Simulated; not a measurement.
# SrAlGeH: a line through a two-coordinate scan, part 2 of 2

How does the energy of SrAlGeH (P3m1, No. 156; 4 atoms in the cell) vary with lattice constant a (and b), at lattice constant c = 4.784 Å?

DFT PBE, scalar-relativistic, plane waves, PAW. The steps go on from the part before.

## (7) Grid point (4.311 Å, 4.784 Å)

Contents of input.yaml:

```yaml
crystal:
  lattice:
    - [4.3109, 0.0, 0.0]
    - [-2.15545, 3.7333489132, 0.0]
    - [0.0, 0.0, 4.7841]
  atoms:
    - { symbol: Sr, position: [0.3333333333, 0.6666666667, 0.0019631141] }
    - { symbol: Al, position: [0.0, 0.0, 0.457849466] }
    - { symbol: Ge, position: [0.6666666667, 0.3333333333, 0.5625038021] }
    - { symbol: H, position: [0.0, 0.0, 0.1068816178] }
basis:
  ecutwfc: 520.0
kpoints:
  mp_grid: { grid: [9, 9, 6] }
hamiltonian:
  xc: pbe
scf:
  occupations: { method: gaussian, width: 0.05 }
output:
  forces: true
  stress: true
  eigenvalues: true
```

Started as:

```console
dft run input.yaml --threads 1 --pin off --max-ram 2048MiB --backend cpu --events-out ev --progress --plain --runs-dir out
```

The program printed, shortened:

```text
Warning: RAYON_NUM_THREADS=1 ignored (pool sized by the plan → 1); use --threads N
[...]
Pseudopotentials: kind: paw
Pseudopotential: Sr, paw, valence charge 10, recommended cutoff 420 eV (normal), Sr.paw
Pseudopotential: Al, paw, valence charge 3, recommended cutoff 420 eV (normal), Al.paw
Pseudopotential: Ge, paw, valence charge 14, recommended cutoff 420 eV (normal), Ge.paw
Pseudopotential: H, paw, valence charge 1, recommended cutoff 420 eV (normal), H.paw
Functional definition: PBE
[...]
Crystal: 4 atoms, lattice volume = 76.996 Å³
Basis set: ecut = 520 eV, 2021 PW (Γ), exchange–correlation on 72×72×72 points (8 copies of the dense FFT grid, shifted against one another)
Bands: 18, of which v1, the nominal top of the filled ones, is band 14 counted from 1 (13 counted from 0)
Symmetry: 6 space group operations
Space group: P3m1 (ITA 156), of the structure as read, at distance tolerance 4.3e-5 Å
[...]
SCF iter   7: F=-8394.574453 eV  HF=-8394.574453 eV  |F-HF|=8.71e-9  |Δ(HF+E_count)|=   5.21e-8  Δρ=4.03e-6  dr2=1.67e-8  ethr=3.57e-10  ⟨swp⟩=6.8  Hψ=5890  notcnv=0
[...]
SCF converged after 7 iterations
Free energy (F): -8394.574453 eV
[...]
E sigma→0 (E₀):  -8394.574453 eV
Fermi energy:    7.948340 eV
[...]
--- Forces (eV/Å), atoms counted from 1 ---
  atom   1  Sr     0.00000000    -0.00000000     0.01878318
  atom   2  Al     0.00000000    -0.00000000     0.38505347
  atom   3  Ge    -0.00000000     0.00000000    -0.01772246
  atom   4  H     -0.00000000     0.00000000    -0.38611806
[...]
--- Stress (GPa, compression-positive) ---
       -0.811650      -0.000000       0.000000
       -0.000000      -0.811650       0.000000
        0.000000       0.000000       3.363872
  P = ⅓ Tr σ = 0.5802 GPa (5.802 kbar)
--- Band table (eV; the first three rows and the last of 62) ---
  k-point 0: bands = ["-27.4104", "-15.8805", "-15.8805", "-15.8313", "-15.8313", "-15.8237", "-9.5271", "-9.3730", "-9.3730", "-2.1352", "3.0395", "6.5219", "6.9349", "6.9349", "8.8212", "10.7279", "10.7279", "12.1244"]
[...]
```

Run time: 22 s. Hardware: 1 thread of Intel Xeon at 2.50GHz (Skylake/Cascade Lake), shared host; peak memory 0.42 GiB.

Energy on the map's scale: 9 meV/atom.

## (8) Grid point (4.354 Å, 4.784 Å)

input.yaml: that of step 7 with these lines changed.

```diff
@@ -2,4 +2,4 @@
   lattice:
-    - [4.3109, 0.0, 0.0]
-    - [-2.15545, 3.7333489132, 0.0]
+    - [4.3536, 0.0, 0.0]
+    - [-2.1768, 3.7703281979, 0.0]
     - [0.0, 0.0, 4.7841]
```

Started as:

```console
dft run input.yaml --threads 1 --pin off --max-ram 2048MiB --backend cpu --events-out ev --progress --plain --runs-dir out
```

The program printed, shortened:

```text
[...]
SCF converged after 7 iterations
Free energy (F): -8394.559274 eV
[...]
E sigma→0 (E₀):  -8394.559274 eV
Fermi energy:    7.726765 eV
[...]
--- Forces (eV/Å), atoms counted from 1 ---
  atom   1  Sr     0.00000000     0.00000000     0.00833767
  atom   2  Al     0.00000000     0.00000000     0.39533145
  atom   3  Ge     0.00000000     0.00000000    -0.01959877
  atom   4  H     -0.00000000    -0.00000000    -0.38407933
[...]
--- Stress (GPa, compression-positive) ---
       -2.330773       0.000000       0.000000
        0.000000      -2.330773       0.000000
        0.000000       0.000000       2.888462
  P = ⅓ Tr σ = -0.5910 GPa (-5.910 kbar)
--- Band table (eV; the first three rows and the last of 62) ---
  k-point 0: bands = ["-27.6619", "-16.0919", "-16.0919", "-16.0425", "-16.0425", "-16.0338", "-9.7674", "-9.6240", "-9.6240", "-2.2379", "2.8634", "6.3926", "6.7171", "6.7171", "8.5096", "10.4628", "10.4628", "11.8819"]
[...]
```

It took 20 s on 1 thread of Intel Xeon at 2.50GHz (Skylake/Cascade Lake), shared host; peak memory 0.42 GiB.

On the map this point reads 13 meV/atom.

## (9) Point (4.396 Å, 4.784 Å)

input.yaml: that of step 8 with these lines changed.

```diff
@@ -2,4 +2,4 @@
   lattice:
-    - [4.3536, 0.0, 0.0]
-    - [-2.1768, 3.7703281979, 0.0]
+    - [4.3963, 0.0, 0.0]
+    - [-2.19815, 3.8073074827, 0.0]
     - [0.0, 0.0, 4.7841]
@@ -22 +22,5 @@
   eigenvalues: true
+  write_density: true
+  write_potential: true
+  elf: true
+  volumetric_format: npy
```

Started as:

```console
dft run input.yaml --threads 1 --pin off --max-ram 2048MiB --backend cpu --events-out ev --progress --plain --runs-dir out
```

The program printed, shortened:

```text
[...]
SCF converged after 7 iterations
Free energy (F): -8394.530061 eV
[...]
E sigma→0 (E₀):  -8394.530061 eV
Fermi energy:    7.506399 eV
[...]
--- Forces (eV/Å), atoms counted from 1 ---
  atom   1  Sr     0.00000000    -0.00000000    -0.00206396
  atom   2  Al     0.00000000    -0.00000000     0.40176849
  atom   3  Ge     0.00000000     0.00000000    -0.01879595
  atom   4  H      0.00000000     0.00000000    -0.38092283
[...]
--- Stress (GPa, compression-positive) ---
       -3.688482       0.000000       0.000000
        0.000000      -3.688482       0.000000
        0.000000       0.000000       2.453203
  P = ⅓ Tr σ = -1.6413 GPa (-16.413 kbar)
--- Band table (eV; the first three rows and the last of 62) ---
  k-point 0: bands = ["-27.9086", "-16.2985", "-16.2985", "-16.2487", "-16.2487", "-16.2389", "-10.0035", "-9.8697", "-9.8697", "-2.3374", "2.6897", "6.2679", "6.5070", "6.5070", "8.2083", "10.2043", "10.2043", "11.6461"]
[...]
```

Wall time 28 s (1 thread of Intel Xeon at 2.50GHz (Skylake/Cascade Lake), shared host); peak memory 0.42 GiB.

On the map this point reads 20 meV/atom.

## (10) Results

The summary covers parts 1 to 2.

```
lattice constant a (and b) (Å)  step  energy (meV/atom)  slope (meV/atom per Å)  pressure (GPa)  band gap on the k-mesh (eV)  largest force on an atom (eV/Å)
                         4.140     3                 36                    −384             6.7                        0.688                            0.379
                         4.183     –                 22                    −262             4.9                        0.655                            0.384
                         4.226     4                 13                    −151             3.3                        0.625                            0.386
                         4.268     6                  9                     −49             1.9                        0.598                            0.387
                         4.311     7                  9                      45             0.6                        0.575                            0.386
                         4.354     8                 13                     131            −0.6                        0.556                            0.395
                         4.396     9                 20                     210            −1.6                        0.543                            0.402
```

Energies count from the relaxed crystal. Rows without a step come from runs not printed here or follow by symmetry. Slopes come from the forces (and the stress, where the cell changes), not from differences of energies.

```
                                                                                                             run       outcome
step 5, run with symmetry.detect false, preconditioner kerker_dos, scf.algorithm density_mixing (against step 4)  0.0 meV/atom
```

In words: Along the line the energy is lowest at 4.311 Å, 9 meV/atom from the zero. Energies and slopes round the minimum, fitted together, put the minimum at 4.2898 Å, with a curvature of about 2200 meV/atom per Å². The highest point computed, at 4.140 Å, lies 27 meV/atom above the lowest. This is one cut through a surface in two coordinates; the map's lowest point lies off it. With the other coordinates free, the energies away from the reference would be the same or lower.

The gaps are Kohn-Sham values of a semilocal functional, not quasiparticle or optical gaps. Such gaps usually fall short of the measured ones.
